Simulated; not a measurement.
# NiRh: spin spirals

Aim: the energy of flat spin spirals in NiRh along Γ to L, by the generalised Bloch theorem, without spin-orbit coupling. The runs shown use PAW.

Method: DFT, PBEsol, PAW with the program's default frozen-core files, scalar-relativistic.

**1. The structure to begin with**

Symmetry: R-3m, No. 166, trigonal system. Conventional cell: a = 2.628 Å, b = 2.628 Å, c = 12.335 Å, α = 90.00°, β = 90.00°, γ = 120.00°. Ni (site symmetry -3m) is surrounded by 6 Rh at 2.56 Å and 6 Ni at 2.63 Å. Rh (site symmetry -3m) has 6 Ni at 2.56 Å and 6 Rh at 2.63 Å in its first shell of neighbours.

Coordinates:

```
Ni Rh
1.0
     1.31413    0.75871    4.11171
    -1.31413    0.75871    4.11171
     0.00000   -1.51742    4.11171
Ni Rh
1 1
Direct
  0.00000 0.00000 0.00000
  0.50000 0.50000 0.50000
```

Atoms are numbered in the order of the input: Ni1, Rh2.

**2. Free moments from the typed start, PAW**

input.yaml reads:

```yaml
crystal:
  lattice:
    - [1.31412834, 0.7587123509, 4.1117064147]
    - [-1.31412834, 0.7587123509, 4.1117064147]
    - [0.0, -1.5174247017, 4.1117064147]
  atoms:
    - { symbol: Ni, position: [0.0, 0.0, 0.0], spin: 1.5 }
    - { symbol: Rh, position: [0.5, 0.5, 0.5], spin: 1.0 }
magnetization:
  spin_polarized: true
kpoints:
  mp_grid: { grid: [12, 12, 12] }
scf:
  occupations: { method: fermi_dirac, width: 0.05 }
  lower_state_search: "off"
hamiltonian:
  xc: pbesol
  pseudopotentials: { kind: paw }
output:
  forces: true
  stress: true
  eigenvalues: true
```

Command:

```sh
$ dft run input.yaml --threads 2 --pin off --max-ram 5120MiB --backend cpu --events-out ev --progress --plain --runs-dir out
```

Log, shortened:

```text
[...]
Pseudopotentials: kind: paw
Pseudopotential: Ni, paw, valence charge 18, recommended cutoff 420 eV (normal)
Pseudopotential: Rh, paw, valence charge 17, recommended cutoff 420 eV (normal)
Functional definition: PBEsol
[...]
Crystal: 2 atoms, lattice volume = 24.597 Å³
Basis set: ecut = 420 eV, 493 PW (Γ), FFT grids on a1−a3, a2−a3, a3, exchange–correlation on 36×36×60 points (8 copies of the dense FFT grid, shifted against one another)
Bands: 23, of which v1, the nominal top of the filled ones, is band 18 counted from 1 (17 counted from 0)
Symmetry: 12 space group operations
Space group: R-3m (ITA 166), of the structure as read, at distance tolerance 2.9e-5 Å
Magnetic group: BNS 166.97 (UNI 1327), of the structure as read, at distance tolerance 2.9e-5 Å
k-points: 189 of 1728
[...]
Starting moments: Σ|m| = 2.5 μB on 2 of 2 sites
[...]
SCF iter   1: F=—  HF=-12145.962144 eV  |F-HF|=—  |Δ(HF+E_count)|=         —  Δρ=2.30e-1 (↑1.21e-1 ↓2.30e-1)  dr2=2.68e1  dr2_m=3.01e0  M=0.749 μB ∫|m|=0.819 μB  β_m=0.30  ethr=3.10e-3  ⟨swp⟩=5.3  Hψ=33757  notcnv=0
[...]
spin-set hold released at iteration 8 (site moments contracting): the magnetisation degrees of freedom join the quasi-Newton model from the next iteration; the mixer history was flushed
[...]
SCF iter  24: F=-12143.584805 eV  HF=-12143.584805 eV  |F-HF|=5.53e-9  |Δ(HF+E_count)|=  8.86e-10  Δρ=5.07e-6 (↑1.96e-6 ↓5.07e-6)  dr2=5.98e-9  dr2_m=1.53e-9  M=0.987 μB ∫|m|=1.053 μB  ethr=1.51e-10  ⟨swp⟩=2.1  Hψ=25439  notcnv=0
[...]
SCF converged after 24 iterations
Magnetization: 0.9867 μB (17.9933 up, 17.0067 down)
Absolute magnetization: 1.0532 μB (∫|ρ↑−ρ↓|, with the PAW one-centre terms)
Spin contamination: 0.0105 ħ² per cell (⟨S²⟩ above its minimum at these occupations)
Per-site moments (μB) at R_I (Å): [(0.6651695675083291, 1.0540250929184372), (0.34345349745201426, 1.0540250929184372)]
Free energy (F): -12143.584805 eV
[...]
E sigma→0 (E₀):  -12143.568949 eV
Entropy (-TS):   -0.031712 eV (-15.856 meV/atom)
Fermi energy:    20.334218 eV
[...]
--- Forces (eV/Å), atoms counted from 1 ---
  atom   1  Ni    -0.00000000     0.00000000     0.00000000
  atom   2  Rh     0.00000000     0.00000000     0.00000000
[...]
--- Stress (GPa, compression-positive) ---
       -3.465688       0.000000      -0.000000
        0.000000      -3.465688       0.000000
       -0.000000       0.000000       0.470124
  P = ⅓ Tr σ = -2.1538 GPa (-21.538 kbar)
--- Band table (eV; the first three rows and the last of 378) ---
  k-point 0 ↑: bands = ["-82.9665", "-58.4364", "-43.6288", "-43.3808", "-43.3808", "-26.2971", "-25.9942", "-25.9942", "11.8145", "14.5752", "17.1472", "17.1472", "17.7944", "17.7944", "17.9386", "19.1443", "19.1443", "20.5116", "20.5116", "20.9895", "28.3082", "36.7890", "39.8045"]
[...]
```

Run time: 8 s. Hardware: 2 threads of Intel Xeon 6975P-C (Granite Rapids), shared host; peak memory 0.49 GiB.

In short: total moment 0.99 μB; site moments Ni1 0.67, Rh2 0.34 μB; pressure -2.15 GPa; no gap.

**3. Spiral at q = 0, PAW**

input.yaml reads:

```yaml
crystal:
  lattice:
    - [1.31412834, 0.7587123509, 4.1117064147]
    - [-1.31412834, 0.7587123509, 4.1117064147]
    - [0.0, -1.5174247017, 4.1117064147]
  atoms:
    - { symbol: Ni, position: [0.0, 0.0, 0.0], spin: 0.7, spin_axis: [1.0, 0.0, 0.0] }
    - { symbol: Rh, position: [0.5, 0.5, 0.5], spin: 0.3, spin_axis: [1.0, 0.0, 0.0] }
magnetization:
  noncollinear: true
  spin_spiral: { q: [0.0, 0.0, 0.0] }
kpoints:
  mp_grid: { grid: [12, 12, 12] }
scf:
  occupations: { method: fermi_dirac, width: 0.05 }
  lower_state_search: "off"
hamiltonian:
  xc: pbesol
  pseudopotentials: { kind: paw }
output:
  eigenvalues: false
```

Command:

```sh
$ dft run input.yaml --threads 2 --pin off --max-ram 5120MiB --backend cpu --events-out ev --progress --plain --runs-dir out
```

Log, shortened:

```text
settings of this run that can trade accuracy for cost: output.eigenvalues: false. Do not mix this run's numbers with those of runs without the same settings; the input reference describes each key
[...]
[... 4 set-up lines as earlier in the session ...]
[...]
Crystal: 2 atoms, lattice volume = 24.597 Å³
Basis set: ecut = 420 eV, 493 PW (Γ), FFT grids on a1−a3, a2−a3, a3
Bands: 44, of which v1, the nominal top of the filled ones, is band 35 counted from 1 (34 counted from 0)
[... 1 set-up line as earlier in the session ...]
k-points: 189 of 1728
Spin spiral: q = (0, 0, 0) of the reciprocal vectors; moments are told in the frame that turns with it, a site's in that at the site
[...]
Starting moments: Σ|m| = 1 μB on 2 of 2 sites
[...]
SCF converged after 53 iterations
Stability not told: the SCF's own minimisation came to no verdict on its close; the lowest value that the minimisation read is 1.4e-2 (residual 7.1e-7): no lower mode is shown, and none is ruled out
Magnetization: |M| = 0.9870 μB,  M = (+0.9869, +0.0090, +0.0000) μB
Absolute magnetization: 1.0534 μB (∫|m|, with the PAW one-centre terms)
  site 0: m = (+0.6653, +0.0060, +0.0000) μB, |m| = 0.6653 μB  (R = 1.05 Å)
  site 1: m = (+0.3436, +0.0031, +0.0000) μB, |m| = 0.3436 μB  (R = 1.05 Å)
Free energy (F): -12143.584804 eV
[...]
E sigma→0 (E₀):  -12143.568950 eV
Entropy (-TS):   -0.031708 eV (-15.854 meV/atom)
Fermi energy:    20.334164 eV
[...]
settings of this run that can trade accuracy for cost: output.eigenvalues: false. Do not mix this run's numbers with those of runs without the same settings; the input reference describes each key
```

Wall time 2 min (2 threads of Intel Xeon 6975P-C (Granite Rapids), shared host); peak memory 1.4 GiB.

In short: moment of the cell in the turning frame 0.99 μB; moments (x, y, z) Ni1 (0.67, 0.01, 0.00), Rh2 (0.34, 0.00, 0.00) μB.

**4. Spiral at 0.167 of the way from Γ to L, PAW**

Edit input.yaml of step 3 so:

```diff
@@ -10,5 +10,5 @@
   noncollinear: true
-  spin_spiral: { q: [0.0, 0.0, 0.0] }
+  spin_spiral: { q: [0.0833333333, 0.0, 0.0] }
 kpoints:
-  mp_grid: { grid: [12, 12, 12] }
+  mp_grid: { grid: [12, 12, 12], shift: [0.5, 0.0, 0.0] }
 scf:
```

Command:

```sh
$ dft run input.yaml --threads 2 --pin off --max-ram 5120MiB --backend cpu --events-out ev --progress --plain --runs-dir out
```

Log, shortened:

```text
settings of this run that can trade accuracy for cost: output.eigenvalues: false. Do not mix this run's numbers with those of runs without the same settings; the input reference describes each key
[...]
[... 4 set-up lines as earlier in the session ...]
[...]
Crystal: 2 atoms, lattice volume = 24.597 Å³
Basis set: ecut = 420 eV, 493 PW (Γ), FFT grids on a1−a3, a2−a3, a3
Bands: 44, of which v1, the nominal top of the filled ones, is band 35 counted from 1 (34 counted from 0)
Symmetry: 2 space group operations
k-points: 468 of 1728
Spin spiral: q = (0.0833333333, 0, 0) of the reciprocal vectors; moments are told in the frame that turns with it, a site's in that at the site
[...]
Starting moments: Σ|m| = 1 μB on 2 of 2 sites
[...]
SCF iter  31: F=-12143.582191 eV  HF=-12143.582191 eV  |F-HF|=8.37e-11  |Δ(HF+E_count)|=  6.29e-10  Δρ=2.09e-6  dr2=1.73e-10  dr2_m=2.48e-10  ethr=7.04e-11  |M|=8.40e-1 ∫|m|=9.05e-1 μB  |m|>n=0.0e0 m-floor=0.0e0 τ_xc=4.4e-4 mc-row=0.0e0  ⟨swp⟩=1.0  Hψ=44838  notcnv=0
[...]
SCF converged after 31 iterations
Magnetization: |M| = 0.8401 μB,  M = (+0.8401, +0.0003, +0.0000) μB
Absolute magnetization: 0.9051 μB (∫|m|, with the PAW one-centre terms)
  site 0: m = (+0.5937, +0.0002, +0.0000) μB, |m| = 0.5937 μB  (R = 1.05 Å)
  site 1: m = (+0.2712, +0.0001, +0.0000) μB, |m| = 0.2712 μB  (R = 1.05 Å)
Free energy (F): -12143.582191 eV
[...]
E sigma→0 (E₀):  -12143.566266 eV
Entropy (-TS):   -0.031850 eV (-15.925 meV/atom)
Fermi energy:    20.329224 eV
[...]
settings of this run that can trade accuracy for cost: output.eigenvalues: false. Do not mix this run's numbers with those of runs without the same settings; the input reference describes each key
```

Wall time 1.8 min (2 threads of Intel Xeon 6975P-C (Granite Rapids), shared host); peak memory 1.1 GiB.

In short: moment of the cell in the turning frame 0.84 μB; moments (x, y, z) Ni1 (0.59, 0.00, 0.00), Rh2 (0.27, 0.00, 0.00) μB.

**5. Spiral at 0.333 of the way from Γ to L, PAW**

Edit input.yaml of step 4 so:

```diff
@@ -10,5 +10,5 @@
   noncollinear: true
-  spin_spiral: { q: [0.0833333333, 0.0, 0.0] }
+  spin_spiral: { q: [0.1666666667, 0.0, 0.0] }
 kpoints:
-  mp_grid: { grid: [12, 12, 12], shift: [0.5, 0.0, 0.0] }
+  mp_grid: { grid: [12, 12, 12] }
 scf:
```

Command:

```sh
$ dft run input.yaml --threads 2 --pin off --max-ram 5120MiB --backend cpu --events-out ev --progress --plain --runs-dir out
```

Log, shortened:

```text
settings of this run that can trade accuracy for cost: output.eigenvalues: false. Do not mix this run's numbers with those of runs without the same settings; the input reference describes each key
[...]
[... 4 set-up lines as earlier in the session ...]
[...]
Crystal: 2 atoms, lattice volume = 24.597 Å³
Basis set: ecut = 420 eV, 493 PW (Γ), FFT grids on a1−a3, a2−a3, a3
Bands: 44, of which v1, the nominal top of the filled ones, is band 35 counted from 1 (34 counted from 0)
[... 1 set-up line as earlier in the session ...]
k-points: 476 of 1728
Spin spiral: q = (0.1666666667, 0, 0) of the reciprocal vectors; moments are told in the frame that turns with it, a site's in that at the site
[...]
Starting moments: Σ|m| = 1 μB on 2 of 2 sites
[...]
SCF iter  33: F=-12143.578625 eV  HF=-12143.578625 eV  |F-HF|=5.64e-11  |Δ(HF+E_count)|=  9.09e-11  Δρ=5.99e-7  dr2=6.03e-11  dr2_m=1.02e-11  ethr=1.00e-12  |M|=1.11e-4 ∫|m|=1.21e-4 μB  |m|>n=0.0e0 m-floor=0.0e0 τ_xc=1.4e-11 mc-row=0.0e0  ⟨swp⟩=1.9  Hψ=60176  notcnv=0
WARN: the starting moments were not kept: the SCF closed with an absolute magnetisation of 1.2e-4 μB, where they sum to 1 μB in size (2 sites). That is at most 0.1 of that sum. Measured as dr2_m measures the in/out step, that magnetisation stands 2.0e-8 eV from none, at or under the [...]
SCF converged after 33 iterations
Magnetization: |M| = 0.0001 μB,  M = (-0.0001, +0.0000, +0.0000) μB
Absolute magnetization: 0.0001 μB (∫|m|, with the PAW one-centre terms)
  site 0: m = (-0.0001, +0.0000, +0.0000) μB, |m| = 0.0001 μB  (R = 1.05 Å)
  site 1: m = (-0.0000, +0.0000, +0.0000) μB, |m| = 0.0000 μB  (R = 1.05 Å)
Free energy (F): -12143.578625 eV
[...]
E sigma→0 (E₀):  -12143.562608 eV
Entropy (-TS):   -0.032035 eV (-16.018 meV/atom)
Fermi energy:    20.304568 eV
[...]
settings of this run that can trade accuracy for cost: output.eigenvalues: false. Do not mix this run's numbers with those of runs without the same settings; the input reference describes each key
```

Wall time 2.1 min (2 threads of Intel Xeon 6975P-C (Granite Rapids), shared host); peak memory 1.1 GiB.

In short: moment of the cell in the turning frame 0.00 μB; the starting moments were lost.

**6. Spiral at 0.5 of the way from Γ to L, PAW**

Edit input.yaml of step 5 so:

```diff
@@ -10,5 +10,5 @@
   noncollinear: true
-  spin_spiral: { q: [0.1666666667, 0.0, 0.0] }
+  spin_spiral: { q: [0.25, 0.0, 0.0] }
 kpoints:
-  mp_grid: { grid: [12, 12, 12] }
+  mp_grid: { grid: [12, 12, 12], shift: [0.5, 0.0, 0.0] }
 scf:
```

Command:

```sh
$ dft run input.yaml --threads 2 --pin off --max-ram 5120MiB --backend cpu --events-out ev --progress --plain --runs-dir out
```

Log, shortened:

```text
settings of this run that can trade accuracy for cost: output.eigenvalues: false. Do not mix this run's numbers with those of runs without the same settings; the input reference describes each key
[...]
[... 4 set-up lines as earlier in the session ...]
[...]
Crystal: 2 atoms, lattice volume = 24.597 Å³
Basis set: ecut = 420 eV, 493 PW (Γ), FFT grids on a1−a3, a2−a3, a3
Bands: 44, of which v1, the nominal top of the filled ones, is band 35 counted from 1 (34 counted from 0)
[... 1 set-up line as earlier in the session ...]
k-points: 468 of 1728
Spin spiral: q = (0.25, 0, 0) of the reciprocal vectors; moments are told in the frame that turns with it, a site's in that at the site
[...]
Starting moments: Σ|m| = 1 μB on 2 of 2 sites
[...]
SCF iter  28: F=-12143.578625 eV  HF=-12143.578625 eV  |F-HF|=8.19e-11  |Δ(HF+E_count)|=  5.64e-11  Δρ=8.32e-7  dr2=9.53e-11  dr2_m=1.44e-11  ethr=1.00e-12  |M|=1.15e-5 ∫|m|=1.28e-5 μB  |m|>n=0.0e0 m-floor=0.0e0 τ_xc=1.9e-13 mc-row=0.0e0  ⟨swp⟩=1.8  Hψ=59478  notcnv=0
WARN: the starting moments were not kept: the SCF closed with an absolute magnetisation of 1.2e-5 μB, where they sum to 1 μB in size (2 sites). That is at most 0.1 of that sum. Measured as dr2_m measures the in/out step, that magnetisation stands 2.7e-10 eV from none, at or under the [...]
SCF converged after 28 iterations
Magnetization: |M| = 0.0000 μB,  M = (-0.0000, -0.0000, +0.0000) μB
Absolute magnetization: 0.0000 μB (∫|m|, with the PAW one-centre terms)
  site 0: m = (-0.0000, -0.0000, +0.0000) μB, |m| = 0.0000 μB  (R = 1.05 Å)
  site 1: m = (-0.0000, -0.0000, +0.0000) μB, |m| = 0.0000 μB  (R = 1.05 Å)
Free energy (F): -12143.578625 eV
[...]
E sigma→0 (E₀):  -12143.562608 eV
Entropy (-TS):   -0.032035 eV (-16.018 meV/atom)
Fermi energy:    20.304561 eV
[...]
settings of this run that can trade accuracy for cost: output.eigenvalues: false. Do not mix this run's numbers with those of runs without the same settings; the input reference describes each key
```

Run time: 1.8 min. Hardware: 2 threads of Intel Xeon 6975P-C (Granite Rapids), shared host; peak memory 1.1 GiB.

In short: moment of the cell in the turning frame 0.00 μB; the starting moments were lost.

**7. Spiral at 0.667 of the way from Γ to L, PAW**

Edit input.yaml of step 6 so:

```diff
@@ -10,5 +10,5 @@
   noncollinear: true
-  spin_spiral: { q: [0.25, 0.0, 0.0] }
+  spin_spiral: { q: [0.3333333333, 0.0, 0.0] }
 kpoints:
-  mp_grid: { grid: [12, 12, 12], shift: [0.5, 0.0, 0.0] }
+  mp_grid: { grid: [12, 12, 12] }
 scf:
```

Command:

```sh
$ dft run input.yaml --threads 2 --pin off --max-ram 5120MiB --backend cpu --events-out ev --progress --plain --runs-dir out
```

Log, shortened:

```text
settings of this run that can trade accuracy for cost: output.eigenvalues: false. Do not mix this run's numbers with those of runs without the same settings; the input reference describes each key
[...]
[... 4 set-up lines as earlier in the session ...]
[...]
Crystal: 2 atoms, lattice volume = 24.597 Å³
Basis set: ecut = 420 eV, 493 PW (Γ), FFT grids on a1−a3, a2−a3, a3
Bands: 44, of which v1, the nominal top of the filled ones, is band 35 counted from 1 (34 counted from 0)
[... 1 set-up line as earlier in the session ...]
k-points: 476 of 1728
Spin spiral: q = (0.3333333333, 0, 0) of the reciprocal vectors; moments are told in the frame that turns with it, a site's in that at the site
[...]
Starting moments: Σ|m| = 1 μB on 2 of 2 sites
[...]
SCF iter  27: F=-12143.578625 eV  HF=-12143.578625 eV  |F-HF|=4.69e-10  |Δ(HF+E_count)|=  6.37e-11  Δρ=1.72e-6  dr2=4.89e-10  dr2_m=9.05e-12  ethr=2.41e-12  |M|=2.79e-6 ∫|m|=5.12e-6 μB  |m|>n=0.0e0 m-floor=0.0e0 τ_xc=8.5e-14 mc-row=0.0e0  ⟨swp⟩=2.0  Hψ=57993  notcnv=0
WARN: the starting moments were not kept: the SCF closed with an absolute magnetisation of 5.1e-6 μB, where they sum to 1 μB in size (2 sites). That is at most 0.1 of that sum. Measured as dr2_m measures the in/out step, that magnetisation stands 4.1e-11 eV from none, at or under the [...]
SCF converged after 27 iterations
Magnetization: |M| = 0.0000 μB,  M = (+0.0000, -0.0000, +0.0000) μB
Absolute magnetization: 0.0000 μB (∫|m|, with the PAW one-centre terms)
  site 0: m = (+0.0000, -0.0000, +0.0000) μB, |m| = 0.0000 μB  (R = 1.05 Å)
  site 1: m = (-0.0000, -0.0000, +0.0000) μB, |m| = 0.0000 μB  (R = 1.05 Å)
Free energy (F): -12143.578625 eV
[...]
E sigma→0 (E₀):  -12143.562608 eV
Entropy (-TS):   -0.032035 eV (-16.017 meV/atom)
Fermi energy:    20.304558 eV
[...]
settings of this run that can trade accuracy for cost: output.eigenvalues: false. Do not mix this run's numbers with those of runs without the same settings; the input reference describes each key
```

Wall time 1.9 min (2 threads of Intel Xeon 6975P-C (Granite Rapids), shared host); peak memory 1.1 GiB.

Read from it: moment of the cell in the turning frame 0.00 μB; the starting moments were lost.

**8. Spiral at 0.833 of the way from Γ to L, PAW**

Edit input.yaml of step 7 so:

```diff
@@ -10,5 +10,5 @@
   noncollinear: true
-  spin_spiral: { q: [0.3333333333, 0.0, 0.0] }
+  spin_spiral: { q: [0.4166666667, 0.0, 0.0] }
 kpoints:
-  mp_grid: { grid: [12, 12, 12] }
+  mp_grid: { grid: [12, 12, 12], shift: [0.5, 0.0, 0.0] }
 scf:
```

Command:

```sh
$ dft run input.yaml --threads 2 --pin off --max-ram 5120MiB --backend cpu --events-out ev --progress --plain --runs-dir out
```

Log, shortened:

```text
settings of this run that can trade accuracy for cost: output.eigenvalues: false. Do not mix this run's numbers with those of runs without the same settings; the input reference describes each key
[...]
[... 4 set-up lines as earlier in the session ...]
[...]
Crystal: 2 atoms, lattice volume = 24.597 Å³
Basis set: ecut = 420 eV, 493 PW (Γ), FFT grids on a1−a3, a2−a3, a3
Bands: 44, of which v1, the nominal top of the filled ones, is band 35 counted from 1 (34 counted from 0)
[... 1 set-up line as earlier in the session ...]
k-points: 468 of 1728
Spin spiral: q = (0.4166666667, 0, 0) of the reciprocal vectors; moments are told in the frame that turns with it, a site's in that at the site
[...]
Starting moments: Σ|m| = 1 μB on 2 of 2 sites
[...]
SCF iter  26: F=-12143.578625 eV  HF=-12143.578625 eV  |F-HF|=7.82e-11  |Δ(HF+E_count)|=  4.37e-11  Δρ=6.83e-7  dr2=8.78e-11  dr2_m=9.28e-12  ethr=1.00e-12  |M|=1.25e-6 ∫|m|=4.92e-6 μB  |m|>n=0.0e0 m-floor=0.0e0 τ_xc=5.7e-14 mc-row=0.0e0  ⟨swp⟩=2.0  Hψ=61876  notcnv=0
WARN: the starting moments were not kept: the SCF closed with an absolute magnetisation of 4.9e-6 μB, where they sum to 1 μB in size (2 sites). That is at most 0.1 of that sum. Measured as dr2_m measures the in/out step, that magnetisation stands 1.4e-11 eV from none, at or under the [...]
SCF converged after 26 iterations
Magnetization: |M| = 0.0000 μB,  M = (-0.0000, -0.0000, +0.0000) μB
Absolute magnetization: 0.0000 μB (∫|m|, with the PAW one-centre terms)
  site 0: m = (+0.0000, -0.0000, +0.0000) μB, |m| = 0.0000 μB  (R = 1.05 Å)
  site 1: m = (-0.0000, -0.0000, +0.0000) μB, |m| = 0.0000 μB  (R = 1.05 Å)
Free energy (F): -12143.578625 eV
[...]
E sigma→0 (E₀):  -12143.562608 eV
Entropy (-TS):   -0.032035 eV (-16.018 meV/atom)
Fermi energy:    20.304562 eV
[...]
settings of this run that can trade accuracy for cost: output.eigenvalues: false. Do not mix this run's numbers with those of runs without the same settings; the input reference describes each key
```

Run time: 1.9 min. Hardware: 2 threads of Intel Xeon 6975P-C (Granite Rapids), shared host; peak memory 1.1 GiB.

Read from it: moment of the cell in the turning frame 0.00 μB; the starting moments were lost.

**9. Spiral at 1 of the way from Γ to L, PAW**

Edit input.yaml of step 8 so:

```diff
@@ -10,5 +10,5 @@
   noncollinear: true
-  spin_spiral: { q: [0.4166666667, 0.0, 0.0] }
+  spin_spiral: { q: [0.5, 0.0, 0.0] }
 kpoints:
-  mp_grid: { grid: [12, 12, 12], shift: [0.5, 0.0, 0.0] }
+  mp_grid: { grid: [12, 12, 12] }
 scf:
```

Command:

```sh
$ dft run input.yaml --threads 2 --pin off --max-ram 5120MiB --backend cpu --events-out ev --progress --plain --runs-dir out
```

Log, shortened:

```text
settings of this run that can trade accuracy for cost: output.eigenvalues: false. Do not mix this run's numbers with those of runs without the same settings; the input reference describes each key
[...]
[... 4 set-up lines as earlier in the session ...]
[...]
Crystal: 2 atoms, lattice volume = 24.597 Å³
Basis set: ecut = 420 eV, 493 PW (Γ), FFT grids on a1−a3, a2−a3, a3
Bands: 44, of which v1, the nominal top of the filled ones, is band 35 counted from 1 (34 counted from 0)
[... 1 set-up line as earlier in the session ...]
k-points: 476 of 1728
Spin spiral: q = (0.5, 0, 0) of the reciprocal vectors; moments are told in the frame that turns with it, a site's in that at the site
[...]
Starting moments: Σ|m| = 1 μB on 2 of 2 sites
[...]
SCF iter  25: F=-12143.578625 eV  HF=-12143.578625 eV  |F-HF|=1.27e-11  |Δ(HF+E_count)|=  2.91e-11  Δρ=4.71e-7  dr2=1.72e-11  dr2_m=5.79e-12  ethr=1.00e-12  |M|=1.01e-6 ∫|m|=5.20e-6 μB  |m|>n=0.0e0 m-floor=0.0e0 τ_xc=9.1e-14 mc-row=0.0e0  ⟨swp⟩=2.1  Hψ=67725  notcnv=0
WARN: the starting moments were not kept: the SCF closed with an absolute magnetisation of 5.1e-6 μB, where they sum to 1 μB in size (2 sites). That is at most 0.1 of that sum. Measured as dr2_m measures the in/out step, that magnetisation stands 2.3e-11 eV from none, at or under the [...]
SCF converged after 25 iterations
Magnetization: |M| = 0.0000 μB,  M = (+0.0000, +0.0000, +0.0000) μB
Absolute magnetization: 0.0000 μB (∫|m|, with the PAW one-centre terms)
  site 0: m = (+0.0000, +0.0000, +0.0000) μB, |m| = 0.0000 μB  (R = 1.05 Å)
  site 1: m = (-0.0000, -0.0000, +0.0000) μB, |m| = 0.0000 μB  (R = 1.05 Å)
Free energy (F): -12143.578625 eV
[...]
E sigma→0 (E₀):  -12143.562608 eV
Entropy (-TS):   -0.032035 eV (-16.018 meV/atom)
Fermi energy:    20.304566 eV
[...]
settings of this run that can trade accuracy for cost: output.eigenvalues: false. Do not mix this run's numbers with those of runs without the same settings; the input reference describes each key
```

It took 1.8 min on 2 threads of Intel Xeon 6975P-C (Granite Rapids), shared host; peak memory 1.1 GiB.

In short: moment of the cell in the turning frame 0.00 μB; the starting moments were lost.

[end of part 1 of 2]
